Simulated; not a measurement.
# InSb: symmetry broken, then relaxed, part 2 of 2

The task, for InSb: relax the cell and break the symmetry and see whether a relaxation comes back.

DFT PBE, scalar-relativistic, plane waves, PAW.

### 4 The reference: the undisturbed cell on the scan's mesh

input.yaml

```yaml
crystal:
  lattice:
    - [-3.0910246296, 0.0, -3.0907489293]
    - [3.0910246296, 0.0, -3.0907489293]
    - [0.0, -6.233826131, 0.0]
  atoms:
    - { symbol: In, position: [0.9377144709, 0.9377144709, 0.0] }
    - { symbol: In, position: [0.4377144709, 0.4377144709, 0.0] }
    - { symbol: Sb, position: [0.4372855291, 0.4372855291, 0.5] }
    - { symbol: Sb, position: [0.9372855291, 0.9372855291, 0.5] }
basis:
  ecutwfc: 420
kpoints:
  mp_grid: { grid: [8, 8, 6] }
hamiltonian:
  xc: pbe
scf:
  occupations: { method: gaussian, width: 0.15 }
output:
  forces: true
  stress: true
  eigenvalues: true
  write_density: true
  write_potential: true
  elf: true
  volumetric_format: npy
```

Launch:

```sh
dft run input.yaml --threads 1 --pin off --max-ram 2560MiB --backend cpu --events-out ev --progress --plain --runs-dir out
```

What it wrote (excerpt; [...] marks lines left out):

```text
Warning: RAYON_NUM_THREADS=1 ignored (pool sized by the plan → 1); use --threads N
[...]
Pseudopotentials: kind: paw
Pseudopotential: In, paw, valence charge 13, recommended cutoff 420 eV (normal), In.paw
Pseudopotential: Sb, paw, valence charge 15, recommended cutoff 420 eV (normal), Sb.paw
Functional definition: PBE
[...]
Crystal: 4 atoms, lattice volume = 119.111 Å³
Basis set: ecut = 420 eV, 2357 PW (Γ), exchange–correlation on 60×60×90 points (8 copies of the dense FFT grid, shifted against one another)
Bands: 34, of which v1, the nominal top of the filled ones, is band 28 counted from 1 (27 counted from 0)
Symmetry: 8 space group operations
Space group: Pmm2 (ITA 25), of the structure as read, at distance tolerance 4.9e-5 Å
k-points: 84 of 384 (time reversal used)
[...]
SCF iter   1: F=—  HF=-24164.456501 eV  |F-HF|=—  |Δ(HF+E_count)|=         —  Δρ=1.02e-3  dr2=1.65e-3  ethr=1.77e-3  ⟨swp⟩=6.5  Hψ=11786  notcnv=0
[...]
SCF iter   7: F=-24164.452748 eV  HF=-24164.452748 eV  |F-HF|=4.63e-8  |Δ(HF+E_count)|=   6.32e-8  Δρ=8.53e-6  dr2=6.04e-8  ethr=1.79e-10  ⟨swp⟩=11.2  Hψ=18962  notcnv=0
[...]
SCF converged after 7 iterations
Free energy (F): -24164.452748 eV
[...]
E sigma→0 (E₀):  -24164.443165 eV
Entropy (-TS):   -0.019166 eV (-4.792 meV/atom)
Fermi energy:    9.181915 eV
[...]
--- Forces (eV/Å), atoms counted from 1 ---
  atom   1  In     0.00000000    -0.00000000     0.00006898
  atom   2  In     0.00000000    -0.00000000     0.00006898
  atom   3  Sb     0.00000000    -0.00000000    -0.00006894
  atom   4  Sb     0.00000000    -0.00000000    -0.00006894
[...]
--- Stress (GPa, compression-positive) ---
        0.126588      -0.000000       0.000000
       -0.000000      -0.636182      -0.000000
        0.000000      -0.000000       0.136483
  P = ⅓ Tr σ = -0.1244 GPa (-1.244 kbar)
--- Band table (eV; the first three rows and the last of 84) ---
[...]
```

Wall time 22 s (1 thread of Intel Xeon Platinum 8488C (Sapphire Rapids), shared host); peak memory 0.56 GiB.

Density in a lattice plane of the grid's cell (edges 4.37 and 6.23 Å, at 0.437 of the third edge), which holds In and Sb.

Ten even steps from '0' (0.03 e/Å³) to '9' (20.68 e/Å³):
```
0000012331000000
0000001110000000
0000000000000000
0000000000000000
0000000000000000
0000000000000000
0000000000000000
0000000100000000
0000013531000000
0000026962000000
0000013531000000
0000000100000000
0000000000000000
0000000000000000
0000000000000000
0000000000000000
0000000000000000
0000001110000000
0000012331000000
0000014542000000
```
Columns run along the first of these edges and rows up along the second, over one cell in 16 and 20 even steps from the bottom left corner. Atoms in the plane (fractional): In at (0.44, 0.00), Sb at (0.44, 0.50).

ELF in the same plane.

Ten even steps from '0' (0.00) to '9' (0.55):
```
4554430003445543
3444443334444432
1234444444443211
0123455555432100
0123578887532000
0136899999863100
1258877777885210
1368764345786311
2477630003677421
2477510001577421
2477630003677421
1368764345786311
1258877777885210
0136899999863100
0123578887532000
0123455555432100
1234444444443211
3444443334444432
4554430003445543
4554410001445544
```
Columns run along the first of these edges and rows up along the second, over one cell in 16 and 20 even steps from the bottom left corner. Atoms in the plane (fractional): In at (0.44, 0.00), Sb at (0.44, 0.50).

Both are smooth fields of the valence electrons: close to the nuclei they are not physical.

The highest ELF values outside the cores: 0.59 on the Sb–In line, 1.4 Å from Sb; 0.54 on the Sb–Sb line, 1.5 Å from Sb.

The cell is repeated 2 times, 4 atoms in all. Reference values: F = -24164.4527 eV; pressure -0.12 GPa; largest force 0.000 eV/Å; gap on the mesh none (metal).

### 5 Changed: accuracy low, ecutwfc left out

input.yaml: that of step 4 with these lines changed.

```diff
@@ -10,4 +10,2 @@
     - { symbol: Sb, position: [0.9372855291, 0.9372855291, 0.5] }
-basis:
-  ecutwfc: 420
 kpoints:
@@ -20,7 +18,4 @@
   forces: true
+  eigenvalues: true
   stress: true
-  eigenvalues: true
-  write_density: true
-  write_potential: true
-  elf: true
-  volumetric_format: npy
+accuracy: low
```

Launch:

```sh
dft run input.yaml --threads 1 --pin off --max-ram 2560MiB --backend cpu --events-out ev --progress --plain --runs-dir out
```

What it wrote (excerpt; [...] marks lines left out):

```text
Warning: RAYON_NUM_THREADS=1 ignored (pool sized by the plan → 1); use --threads N
[...]
Pseudopotentials: kind: paw
Pseudopotential: In, paw, valence charge 13, recommended cutoff 420 eV (normal), In.paw
Pseudopotential: Sb, paw, valence charge 15, recommended cutoff 420 eV (normal), Sb.paw
Functional definition: PBE
[...]
Crystal: 4 atoms, lattice volume = 119.111 Å³
Basis set: ecut = 420 eV, 2357 PW (Γ), exchange–correlation on 60×60×90 points (8 copies of the dense FFT grid, shifted against one another)
Bands: 34, of which v1, the nominal top of the filled ones, is band 28 counted from 1 (27 counted from 0)
Symmetry: 8 space group operations
Space group: Pmm2 (ITA 25), of the structure as read, at distance tolerance 4.9e-5 Å
k-points: 84 of 384 (time reversal used)
[...]
SCF iter   1: F=—  HF=-24164.456501 eV  |F-HF|=—  |Δ(HF+E_count)|=         —  Δρ=1.02e-3  dr2=1.65e-3  ethr=1.77e-3  ⟨swp⟩=6.5  Hψ=11786  notcnv=0
[...]
SCF iter   7: F=-24164.452748 eV  HF=-24164.452748 eV  |F-HF|=4.63e-8  |Δ(HF+E_count)|=   6.32e-8  Δρ=8.53e-6  dr2=6.04e-8  ethr=1.79e-10  ⟨swp⟩=7.2  Hψ=11333  notcnv=0
[...]
SCF converged after 7 iterations
Free energy (F): -24164.452748 eV
[...]
E sigma→0 (E₀):  -24164.443165 eV
Entropy (-TS):   -0.019166 eV (-4.792 meV/atom)
Fermi energy:    9.181915 eV
[...]
--- Forces (eV/Å), atoms counted from 1 ---
  atom   1  In     0.00000000    -0.00000000     0.00006899
  atom   2  In     0.00000000    -0.00000000     0.00006899
  atom   3  Sb     0.00000000    -0.00000000    -0.00006889
  atom   4  Sb     0.00000000    -0.00000000    -0.00006889
[...]
--- Stress (GPa, compression-positive) ---
        0.126588      -0.000000       0.000000
       -0.000000      -0.636183      -0.000000
        0.000000      -0.000000       0.136484
  P = ⅓ Tr σ = -0.1244 GPa (-1.244 kbar)
--- Band table (eV; the first three rows and the last of 84) ---
[...]
```

Run time: 15 s. Hardware: 1 thread of Intel Xeon Platinum 8488C (Sapphire Rapids), shared host; peak memory 0.56 GiB.

| run | ending | energy change | pressure (GPa) | gap (eV) | force (eV/Å) | cycles | time |
| --- | --- | --- | --- | --- | --- | --- | --- |
| step 4 | converged | 0 | -0.1 | 0.00 | 0.00 | 7 | 22 s |
| variant | converged | 0.0 meV/atom | -0.1 | 0.00 | 0.00 | 7 | 15 s |

The changed keys (accuracy and ecutwfc) make no visible difference here (energy 0.0 meV/atom).

### 6 Breaking the symmetry

All atoms moved at random, sigma 0.15 Å a component. Displacements in the unstrained cell, with the mean shift removed:

| atom | ux (Å) | uy (Å) | uz (Å) |
| --- | --- | --- | --- |
| In1 | -0.094 | -0.012 | -0.093 |
| In2 | 0.084 | -0.046 | -0.120 |
| Sb3 | -0.101 | -0.124 | 0.018 |
| Sb4 | 0.110 | 0.181 | 0.195 |

### 7 The disturbed cell, one point

input.yaml

```yaml
crystal:
  lattice:
    - [-3.0910246296, 0.0, -3.0907489293]
    - [3.0910246296, 0.0, -3.0907489293]
    - [0.0, -6.233826131, 0.0]
  atoms:
    - { symbol: In, position: [0.9679106321, 0.9375625474, 0.0019127847] }
    - { symbol: In, position: [0.4434225365, 0.4707250448, 0.0073249102] }
    - { symbol: Sb, position: [0.4507410787, 0.4180466344, 0.5198730434] }
    - { symbol: Sb, position: [0.8879257527, 0.9236657734, 0.4708892617] }
basis:
  ecutwfc: 420
kpoints:
  mp_grid: { grid: [8, 8, 6] }
hamiltonian:
  xc: pbe
scf:
  occupations: { method: gaussian, width: 0.15 }
output:
  forces: true
  stress: true
  eigenvalues: true
```

Launch:

```sh
dft run input.yaml --threads 1 --pin off --max-ram 2560MiB --backend cpu --events-out ev --progress --plain --runs-dir out
```

What it wrote (excerpt; [...] marks lines left out):

```text
Warning: RAYON_NUM_THREADS=1 ignored (pool sized by the plan → 1); use --threads N
[...]
Pseudopotentials: kind: paw
Pseudopotential: In, paw, valence charge 13, recommended cutoff 420 eV (normal), In.paw
Pseudopotential: Sb, paw, valence charge 15, recommended cutoff 420 eV (normal), Sb.paw
Functional definition: PBE
[...]
Crystal: 4 atoms, lattice volume = 119.111 Å³
Basis set: ecut = 420 eV, 2357 PW (Γ), exchange–correlation on 60×60×90 points (8 copies of the dense FFT grid, shifted against one another)
Bands: 34, of which v1, the nominal top of the filled ones, is band 28 counted from 1 (27 counted from 0)
Symmetry: 1 space group operations
Space group: P1 (ITA 1), of the structure as read, at distance tolerance 4.9e-5 Å
k-points: 196 of 384 (time reversal used)
[...]
SCF iter   1: F=—  HF=-24164.364930 eV  |F-HF|=—  |Δ(HF+E_count)|=         —  Δρ=1.31e-3  dr2=4.18e-3  ethr=1.77e-3  ⟨swp⟩=6.8  Hψ=27943  notcnv=0
[...]
SCF iter   7: F=-24164.360752 eV  HF=-24164.360752 eV  |F-HF|=6.84e-9  |Δ(HF+E_count)|=   2.04e-7  Δρ=4.33e-6  dr2=2.57e-8  ethr=1.79e-10  ⟨swp⟩=6.5  Hψ=33687  notcnv=0
[...]
SCF converged after 7 iterations
Free energy (F): -24164.360752 eV
[...]
E sigma→0 (E₀):  -24164.351155 eV
Entropy (-TS):   -0.019195 eV (-4.799 meV/atom)
Fermi energy:    9.182246 eV
[...]
--- Forces (eV/Å), atoms counted from 1 ---
  atom   1  In     0.42732924     0.47517045    -0.10130944
  atom   2  In    -0.43584694    -0.14242702     0.09895405
  atom   3  Sb     0.01963012     0.37422566     0.01412639
  atom   4  Sb    -0.01111266    -0.70698246    -0.01177291
[...]
--- Stress (GPa, compression-positive) ---
        1.709762      -0.073358       0.496760
       -0.073358       0.514263       0.042196
        0.496760       0.042196       0.758854
  P = ⅓ Tr σ = 0.9943 GPa (9.943 kbar)
--- Band table (eV; the first three rows and the last of 196) ---
[...]
```

It took 46 s on 1 thread of Intel Xeon Platinum 8488C (Sapphire Rapids), shared host; peak memory 0.82 GiB.

### 8 Changing settings: lower_state_search standard, accuracy high, ecutwfc left out

input.yaml: that of step 7 with these lines changed.

```diff
@@ -10,4 +10,2 @@
     - { symbol: Sb, position: [0.8879257527, 0.9236657734, 0.4708892617] }
-basis:
-  ecutwfc: 420
 kpoints:
@@ -18,5 +16,7 @@
   occupations: { method: gaussian, width: 0.15 }
+  lower_state_search: standard
 output:
   forces: true
+  eigenvalues: true
   stress: true
-  eigenvalues: true
+accuracy: high
```

Launch:

```sh
dft run input.yaml --threads 1 --pin off --max-ram 2560MiB --backend cpu --events-out ev --progress --plain --runs-dir out
```

What it wrote (excerpt; [...] marks lines left out):

```text
Warning: RAYON_NUM_THREADS=1 ignored (pool sized by the plan → 1); use --threads N
[...]
Pseudopotentials: kind: paw
Pseudopotential: In, paw, valence charge 13, recommended cutoff 420 eV (normal), In.paw
Pseudopotential: Sb, paw, valence charge 15, recommended cutoff 420 eV (normal), Sb.paw
Functional definition: PBE
[...]
Crystal: 4 atoms, lattice volume = 119.111 Å³
Basis set: ecut = 420 eV, 2357 PW (Γ), exchange–correlation on 72×72×96 points (8 copies of the dense FFT grid, shifted against one another)
Bands: 34, of which v1, the nominal top of the filled ones, is band 28 counted from 1 (27 counted from 0)
Symmetry: 1 space group operations
Space group: P1 (ITA 1), of the structure as read, at distance tolerance 4.9e-5 Å
k-points: 196 of 384 (time reversal used)
[...]
SCF iter   1: F=—  HF=-24164.364936 eV  |F-HF|=—  |Δ(HF+E_count)|=         —  Δρ=1.31e-3  dr2=4.18e-3  ethr=1.77e-3  ⟨swp⟩=6.8  Hψ=27943  notcnv=0
[...]
SCF iter  10: F=-24164.360752 eV  HF=-24164.360752 eV  |F-HF|=7.28e-12  |Δ(HF+E_count)|=  4.00e-11  Δρ=1.24e-7  dr2=3.67e-11  ethr=1.00e-12  ⟨swp⟩=4.9  Hψ=22531  notcnv=0
[...]
SCF converged after 10 iterations
Free energy (F): -24164.360752 eV
[...]
E sigma→0 (E₀):  -24164.351155 eV
Entropy (-TS):   -0.019195 eV (-4.799 meV/atom)
Fermi energy:    9.182224 eV
[...]
--- Forces (eV/Å), atoms counted from 1 ---
  atom   1  In     0.42733547     0.47517449    -0.10130847
  atom   2  In    -0.43585360    -0.14241974     0.09895317
  atom   3  Sb     0.01961916     0.37423212     0.01411763
  atom   4  Sb    -0.01110120    -0.70698840    -0.01176232
[...]
--- Stress (GPa, compression-positive) ---
        1.709751      -0.073359       0.496756
       -0.073359       0.514281       0.042195
        0.496756       0.042195       0.758821
  P = ⅓ Tr σ = 0.9943 GPa (9.943 kbar)
--- Band table (eV; the first three rows and the last of 196) ---
[...]
```

Run time: 58 s. Hardware: 1 thread of Intel Xeon Platinum 8488C (Sapphire Rapids), shared host; peak memory 0.83 GiB.

| run | ending | energy change | pressure (GPa) | gap (eV) | force (eV/Å) | cycles | time |
| --- | --- | --- | --- | --- | --- | --- | --- |
| step 7 | converged | 0 | 1.0 | 0.00 | 0.71 | 7 | 46 s |
| variant | converged | 0.0 meV/atom | 1.0 | 0.00 | 0.71 | 10 | 58 s |

The changed input (search for lower states and accuracy level) leaves the energy the same to the digits printed.

### 9 Results

What follows sums up all 2 parts. Changes of volume or cell count from the first structure of part 1.

```
                                                                                      quantity                                                                      value
                                                                                  relaxed cell  a = 3.091 Å, b = 3.091 Å, c = 6.234 Å, α = 90.00°, β = 90.00°, γ = 90.00°
                                                                          space group (0.01 Å)                                                           P4/mmm (No. 123)
                                                                                        volume                                                              29.78 Å³/atom
                       formation energy (elements from runs with the same settings, not shown)                                                              +0.07 eV/atom
                                           all atoms moved at random, sigma 0.15 A a component                  converged, pressure 1.0 GPa, gap on the mesh none (metal)
                              step 5, run with accuracy low, ecutwfc left out (against step 4)                                                               0.0 meV/atom
step 8, run with lower_state_search standard, accuracy high, ecutwfc left out (against step 7)                                                               0.0 meV/atom
```

What this shows: The relaxed volume is 1.5 % larger than at the start. The shape changed too: the edges of the input's cell moved by +1.6, +1.4, -1.6 %. The session ran out of time before the planned runs were done. Spin-orbit coupling is left out for Sb.
